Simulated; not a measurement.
# BN: a line through a two-coordinate scan, part 2 of 2

One line of a two-coordinate grid on BN (Fmm2, No. 42; 2 atoms in the cell): stretch along a over the lengths across it is varied, at volume per atom = 9.80 Å³.

DFT PBE+D3(BJ), scalar-relativistic, plane waves, PAW. Earlier steps stand in the parts before.

### 7 The run at (9.80 Å³, 1.000)

input.yaml

```yaml
crystal:
  lattice:
    - [0.0, 3.4246217482, 2.224733306]
    - [1.2861487226, 0.0, 2.224733306]
    - [1.2861487226, 3.4246217482, 0.0]
  atoms:
    - { symbol: B, position: [0.0001022582, 0.0001022582, 0.9998977418] }
    - { symbol: "N", position: [0.6665977318, 0.6665977318, 0.3334022682] }
basis:
  ecutwfc: 520.0
kpoints:
  mp_grid: { grid: [12, 12, 12] }
hamiltonian:
  xc: pbe
  pseudopotentials: { kind: paw, paw: { folder: soft_1 } }
  dispersion: d3bj
scf:
  occupations: { method: gaussian, width: 0.05 }
output:
  forces: true
  stress: true
  eigenvalues: true
relax:
  adjacent_minimum: "off"
  f_tol: 0.01
  max_steps: 30
```

Started as:

```sh
> dft run input.yaml --threads 1 --pin off --max-ram 2048MiB --backend cpu --events-out ev --progress --plain --runs-dir out
```

Log, shortened:

```text
Warning: output.stress: scf.convergence.dr2_threshold = 1e-7 eV (the SCF's general default) is looser than the 2e-10 eV advised for a printed stress (1e-10 eV for each atom of the cell: 2). What an SCF threshold leaves in a stress goes as its square root, and in the free energy as the [...]
Warning: RAYON_NUM_THREADS=1 ignored (pool sized by the plan → 1); use --threads N
[...]
Pseudopotentials: kind: paw
Pseudopotential: B, paw, valence charge 3, recommended cutoff 420 eV (normal), <dir>
Pseudopotential: N, paw, valence charge 5, recommended cutoff 420 eV (normal), <dir>
Functional definition: PBE
[...]
Crystal: 2 atoms, lattice volume = 19.598 Å³
Basis set: ecut = 520 eV, 525 PW (Γ), exchange–correlation on 64×40×60 points (8 copies of the dense FFT grid, shifted against one another)
Bands: 8, of which v1, the nominal top of the filled ones, is band 4 counted from 1 (3 counted from 0)
Symmetry: 4 space group operations
Space group: Fmm2 (ITA 42), of the structure as read, at distance tolerance 2.7e-5 Å
k-points: 280 of 1728 (time reversal used)
[...]
relax step   2: F+E_penalty+E_count = -542.61548928 eV  Δ(F+E_penalty+E_count) = -3.004e-9 eV  max|allowed force component| = 1.490e-3 eV/Å  Δτ_max = 0.0000 Å  (2 SCF iters, accepted)
SCF converged after 2 iterations
Free energy (F): -542.615489 eV
[...]
E sigma→0 (E₀):  -542.615489 eV
Fermi energy:    5.891575 eV
[...]
--- Forces (eV/Å), atoms counted from 1 ---
  atom   1  B     -0.00000000     0.00000000    -0.00149121
  atom   2  N      0.00000000     0.00000000     0.00148945
[...]
--- Stress (GPa, compression-positive) ---
      -23.919524      -0.000000      -0.000000
        0.000000      -0.437606       0.000000
       -0.000000       0.000000     -23.856884
  P = ⅓ Tr σ = -16.0713 GPa (-160.713 kbar)
--- Band table (eV; the first three rows and the last of 280) ---
  k-point 0: bands = ["-13.3369", "0.1270", "2.5789", "2.5819", "9.0098", "14.9386", "15.0249", "16.1754"]
[...]
--- Relaxed structure (2 steps of the walk, 2 accepted, 0 SCFs on fresh bases) ---
  F+E_penalty+E_count = -542.61548928 eV   max|allowed force component| = 1.490e-3 eV/Å
  atoms:
    - { symbol: B, position: [0.00010225820000000001, 0.00010225820000000001, 0.9998977418] }
    - { symbol: N, position: [0.6665977318, 0.6665977318000003, 0.33340226819999985] }
```

Wall time 6.2 s (1 thread of AMD EPYC 9R45 (Zen 5), shared host); peak memory 0.45 GiB.

The steps of the relaxation:

| step | energy from step 1 (eV/cell) | largest force component (eV/Å) |
| --- | --- | --- |
| 1 | 0.0000 | 0.0015 |
| 2 | 0.0000 | 0.0015 |

Step 1 is the start.

On the map this point reads 39 meV/atom.

### 8 Point (9.80 Å³, 1.041)

input.yaml, as its differences from that of step 7:

```diff
@@ -2,5 +2,5 @@
   lattice:
-    - [0.0, 3.4246217482, 2.224733306]
-    - [1.2861487226, 0.0, 2.224733306]
-    - [1.2861487226, 3.4246217482, 0.0]
+    - [0.0, 3.3791666278, 2.1952043456]
+    - [1.320982902, 0.0, 2.1952043456]
+    - [1.320982902, 3.3791666278, 0.0]
   atoms:
```

Started as:

```sh
> dft run input.yaml --threads 1 --pin off --max-ram 2048MiB --backend cpu --events-out ev --progress --plain --runs-dir out
```

Log, shortened:

```text
Warning: output.stress: scf.convergence.dr2_threshold = 1e-7 eV (the SCF's general default) is looser than the 2e-10 eV advised for a printed stress (1e-10 eV for each atom of the cell: 2). What an SCF threshold leaves in a stress goes as its square root, and in the free energy as the [...]
Warning: RAYON_NUM_THREADS=1 ignored (pool sized by the plan → 1); use --threads N
[...]
[... 4 set-up lines as earlier in the session ...]
[...]
Crystal: 2 atoms, lattice volume = 19.598 Å³
Basis set: ecut = 520 eV, 525 PW (Γ), exchange–correlation on 60×40×54 points (8 copies of the dense FFT grid, shifted against one another)
Bands: 8, of which v1, the nominal top of the filled ones, is band 4 counted from 1 (3 counted from 0)
[... 2 set-up lines as earlier in the session ...]
k-points: 280 of 1728 (time reversal used)
[...]
relax step   4: F+E_penalty+E_count = -542.54319470 eV  Δ(F+E_penalty+E_count) = -3.019e-8 eV  max|allowed force component| = 2.376e-3 eV/Å  Δτ_max = 0.0000 Å  (2 SCF iters, accepted)
SCF converged after 2 iterations
Free energy (F): -542.543195 eV
[...]
E sigma→0 (E₀):  -542.543195 eV
Fermi energy:    5.976832 eV
[...]
--- Forces (eV/Å), atoms counted from 1 ---
  atom   1  B      0.00000000     0.00000000     0.00235236
  atom   2  N      0.00000000     0.00000000    -0.00239901
[...]
--- Stress (GPa, compression-positive) ---
      -41.161785       0.000000       0.000000
        0.000000      -0.270991       0.000000
        0.000000       0.000000     -17.609741
  P = ⅓ Tr σ = -19.6808 GPa (-196.808 kbar)
--- Band table (eV; the first three rows and the last of 280) ---
  k-point 0: bands = ["-13.2155", "0.3225", "2.4592", "2.7276", "9.0642", "14.6247", "14.9532", "15.9531"]
[...]
--- Relaxed structure (4 steps of the walk, 4 accepted, 0 SCFs on fresh bases) ---
  F+E_penalty+E_count = -542.54319470 eV   max|allowed force component| = 2.376e-3 eV/Å
  atoms:
    - { symbol: B, position: [0.0009564182197800536, 0.0009564182197800536, 0.9990435817802199] }
    - { symbol: N, position: [0.6657435717802201, 0.6657435717802199, 0.33425642821977997] }
```

Wall time 11 s (1 thread of AMD EPYC 9R45 (Zen 5), shared host); peak memory 0.46 GiB.

Relaxation path:

| step | E - E(step 1) (eV/cell) | largest force component (eV/Å) |
| --- | --- | --- |
| 1 | 0.0000 | 0.2539 |
| 2 | -0.0006 | 0.1597 |
| 3 | -0.0010 | 0.0022 |
| 4 | -0.0010 | 0.0024 |

Step 1 is the start.

On the map this point reads 75 meV/atom.

### 9 The run at (9.80 Å³, 1.083)

input.yaml, as its differences from that of step 8:

```diff
@@ -2,5 +2,5 @@
   lattice:
-    - [0.0, 3.3791666278, 2.1952043456]
-    - [1.320982902, 0.0, 2.1952043456]
-    - [1.320982902, 3.3791666278, 0.0]
+    - [0.0, 3.3342869435, 2.166049205]
+    - [1.3567832325, 0.0, 2.166049205]
+    - [1.3567832325, 3.3342869435, 0.0]
   atoms:
```

Started as:

```sh
> dft run input.yaml --threads 1 --pin off --max-ram 2048MiB --backend cpu --events-out ev --progress --plain --runs-dir out
```

Log, shortened:

```text
Warning: output.stress: scf.convergence.dr2_threshold = 1e-7 eV (the SCF's general default) is looser than the 2e-10 eV advised for a printed stress (1e-10 eV for each atom of the cell: 2). What an SCF threshold leaves in a stress goes as its square root, and in the free energy as the [...]
Warning: RAYON_NUM_THREADS=1 ignored (pool sized by the plan → 1); use --threads N
[...]
[... 4 set-up lines as earlier in the session ...]
[...]
Crystal: 2 atoms, lattice volume = 19.598 Å³
Basis set: ecut = 520 eV, 529 PW (Γ), exchange–correlation on 60×40×54 points (8 copies of the dense FFT grid, shifted against one another)
Bands: 8, of which v1, the nominal top of the filled ones, is band 4 counted from 1 (3 counted from 0)
[... 2 set-up lines as earlier in the session ...]
k-points: 280 of 1728 (time reversal used)
[...]
relax step   4: F+E_penalty+E_count = -542.40644141 eV  Δ(F+E_penalty+E_count) = -1.619e-7 eV  max|allowed force component| = 7.959e-3 eV/Å  Δτ_max = 0.0000 Å  (2 SCF iters, accepted)
SCF converged after 2 iterations
Free energy (F): -542.406441 eV
[...]
E sigma→0 (E₀):  -542.406441 eV
Fermi energy:    6.102345 eV
[...]
--- Forces (eV/Å), atoms counted from 1 ---
  atom   1  B      0.00000000     0.00000000     0.00799484
  atom   2  N      0.00000000     0.00000000    -0.00792239
[...]
--- Stress (GPa, compression-positive) ---
      -56.882626       0.000000       0.000000
        0.000000      -0.121836       0.000000
        0.000000       0.000000     -11.359541
  P = ⅓ Tr σ = -22.7880 GPa (-227.880 kbar)
--- Band table (eV; the first three rows and the last of 280) ---
  k-point 0: bands = ["-13.0963", "0.5229", "2.4053", "2.8317", "9.0797", "14.2476", "14.7073", "15.7033"]
[...]
--- Relaxed structure (4 steps of the walk, 4 accepted, 0 SCFs on fresh bases) ---
  F+E_penalty+E_count = -542.40644141 eV   max|allowed force component| = 7.959e-3 eV/Å
  atoms:
    - { symbol: B, position: [0.0017308295732639458, 0.0017308295732637237, 0.9982691704267361] }
    - { symbol: N, position: [0.6649691604267364, 0.6649691604267364, 0.33503083957326385] }
```

Wall time 12 s (1 thread of AMD EPYC 9R45 (Zen 5), shared host); peak memory 0.45 GiB.

Relaxation path:

```
step  E - E(step 1) (eV/cell)  largest force component (eV/Å)
   1                   0.0000                          0.4927
   2                  -0.0022                          0.3004
   3                  -0.0035                          0.0078
   4                  -0.0035                          0.0080
```

Step 1 is the start.

That is 143 meV/atom from the zero.

### 10 What came out

The summary covers parts 1 to 2.

```
stretch along a over the lengths across it, relative to the relaxed cell  step  energy (meV/atom)  slope (meV/atom per unit)  pressure (GPa)  band gap on the k-mesh (eV)
                                                                   0.923     3                 72                      −1456            −7.6                         3.35
                                                                   0.961     4                 37                       −425           −12.0                         3.49
                                                                   1.000     7                 39                        480           −16.1                         3.61
                                                                   1.041     8                 75                       1262           −19.7                         3.61
                                                                   1.083     9                143                       1925           −22.8                         3.50
```

Energies count from the relaxed crystal. Slopes come from the forces (and the stress, where the cell changes), not from differences of energies.

| run | outcome |
| --- | --- |
| step 5, run with max_iter 2 (against step 4) | not converged, 2 SCF cycles |

**Reading.** The lowest point of the line is at 0.961, 37 meV/atom from the zero. Energies and slopes round the minimum, fitted together, put the minimum at 0.9782, with a curvature of about 23000 meV/atom per (unit)². The highest point computed, at 1.083, lies 106 meV/atom above the lowest. This is one cut through a surface in two coordinates; the map's lowest point lies off it.

The gaps are Kohn-Sham values of a semilocal functional, not quasiparticle or optical gaps. Such gaps usually fall short of the measured ones.
